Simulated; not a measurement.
# Molecular dynamics of K$_{3}$Pt$_{2}$Cl$_{8}$, charge -1

Input file:

```yaml
accuracy: low
crystal:
  lattice:
    - [7.014635, 0.0, 0.0]
    - [0.0, 7.014635, 0.0]
    - [0.0, 0.0, 8.293122]
  atoms:
    - { symbol: K, position: [0.0, 0.5, 0.25] }
    - { symbol: K, position: [0.5, 0.0, 0.25] }
    - { symbol: Pt, position: [0.0, 0.0, 0.0] }
    - { symbol: Cl, position: [0.2334608, 0.7665392, 0.0] }
    - { symbol: Cl, position: [0.2334608, 0.2334608, 0.0] }
    - { symbol: Cl, position: [0.7665392, 0.7665392, 0.0] }
    - { symbol: Cl, position: [0.7665392, 0.2334608, 0.0] }
    - { symbol: K, position: [0.5, 0.0, 0.75] }
    - { symbol: Pt, position: [0.0, 0.0, 0.5] }
    - { symbol: Cl, position: [0.2334608, 0.7665392, 0.5] }
    - { symbol: Cl, position: [0.2334608, 0.2334608, 0.5] }
    - { symbol: Cl, position: [0.7665392, 0.7665392, 0.5] }
    - { symbol: Cl, position: [0.7665392, 0.2334608, 0.5] }
total_charge: -1
basis:
  ecutwfc: 420.0
kpoints:
  mp_grid: { grid: [1, 1, 1] }
hamiltonian:
  xc: pbe
scf:
  occupations: { method: fermi_dirac, width: 0.05 }
  lower_state_search: "off"
md:
  timestep: 2
  n_steps: 400
  ensemble: nvt_langevin
  temperature: 500.0
  initial_velocities: maxwell_boltzmann
  seed: 228286
  friction: 0.005
```

Command:

```bash
$ dft run input.yaml --threads 1 --pin off --max-ram 3072MiB --backend cpu --events-out ev --progress --plain --runs-dir out
```

It starts from an unrelaxed structure (largest force component 0.07 eV/Å).

Output, in part (step lines):

```
md step     0: t =     0.00 fs  T =   461.5 K  F+E_penalty+E_count = -38306.79553843 eV  E_kin = 0.775560 eV  (10 SCF iters)
md step     1: t =     2.00 fs  T =   417.0 K  F+E_penalty+E_count = -38306.79246288 eV  E_kin = 0.700782 eV  (7 SCF iters)
md step     2: t =     4.00 fs  T =   426.8 K  F+E_penalty+E_count = -38306.78458321 eV  E_kin = 0.717191 eV  (7 SCF iters)
md step     3: t =     6.00 fs  T =   397.8 K  F+E_penalty+E_count = -38306.77212540 eV  E_kin = 0.668413 eV  (7 SCF iters)
md step     4: t =     8.00 fs  T =   394.1 K  F+E_penalty+E_count = -38306.75555614 eV  E_kin = 0.662318 eV  (7 SCF iters)
md step     5: t =    10.00 fs  T =   366.7 K  F+E_penalty+E_count = -38306.73536443 eV  E_kin = 0.616144 eV  (5 SCF iters)
md step     6: t =    12.00 fs  T =   362.3 K  F+E_penalty+E_count = -38306.71297517 eV  E_kin = 0.608875 eV  (5 SCF iters)
md step     7: t =    14.00 fs  T =   349.8 K  F+E_penalty+E_count = -38306.68923726 eV  E_kin = 0.587727 eV  (4 SCF iters)
[... lines left out ...]
md step   399: t =   798.00 fs  T =   736.5 K  F+E_penalty+E_count = -38306.27254983 eV  E_kin = 1.237608 eV  (5 SCF iters)
md step   400: t =   800.00 fs  T =   714.5 K  F+E_penalty+E_count = -38306.28516613 eV  E_kin = 1.200551 eV  (8 SCF iters)
```

The steps, from the saved trajectory:

| time (fs) | T (K) | potential energy less start (eV) |
| --- | --- | --- |
| 0.0 | 462 | 0.000 |
| 26.0 | 336 | 0.289 |
| 52.0 | 202 | 0.520 |
| 78.0 | 323 | 0.440 |
| 104.0 | 474 | 0.322 |
| 130.0 | 370 | 0.555 |
| 156.0 | 282 | 0.787 |
| 182.0 | 583 | 0.448 |
| 208.0 | 374 | 0.753 |
| 234.0 | 365 | 0.817 |
| 260.0 | 416 | 0.806 |
| 286.0 | 521 | 0.761 |
| 312.0 | 560 | 0.876 |
| 338.0 | 496 | 0.752 |
| 364.0 | 427 | 0.725 |
| 390.0 | 311 | 0.886 |
| 416.0 | 641 | 0.466 |
| 442.0 | 619 | 0.674 |
| 468.0 | 636 | 0.595 |
| 494.0 | 399 | 0.863 |
| 520.0 | 594 | 0.422 |
| 546.0 | 551 | 0.316 |
| 572.0 | 568 | 0.351 |
| 598.0 | 516 | 0.604 |
| 624.0 | 546 | 0.620 |
| 650.0 | 595 | 0.639 |
| 676.0 | 671 | 0.800 |
| 702.0 | 613 | 1.002 |
| 728.0 | 572 | 1.009 |
| 754.0 | 436 | 1.126 |
| 780.0 | 565 | 0.963 |

The run went to its last step. The mean temperature of the second half is 14 % above the set value. A run of 0.8 ps of so small a system gives no equilibrium averages. Limits of this set-up: coarse k mesh, low accuracy level, charged cell in a uniform background, uncorrected.

Mean squared displacements from the first frame to the last, about the centre of mass: K 0.21 Å², Pt 0.14 Å², Cl 0.38 Å².

Last frame:

```xyz
13
Lattice="7.0146 0.0000 0.0000 0.0000 7.0146 0.0000 0.0000 0.0000 8.2931" Properties=species:S:1:pos:R:3
K -0.100 2.837 2.134
K 3.966 -0.318 2.031
Pt -0.140 -0.542 -0.018
Cl 1.198 4.701 -0.236
Cl 1.651 0.902 0.003
Cl 5.188 4.974 0.274
Cl 5.466 1.292 0.113
K 3.089 -0.688 6.319
Pt 0.570 -0.328 4.092
Cl 1.913 4.872 3.330
Cl 2.234 1.233 3.944
Cl 5.658 5.428 4.426
Cl 6.174 1.468 4.882
```

Time of the run: 13 min on 1 thread of Arm Neoverse V1 (shared host), peak memory 0.5 GiB.
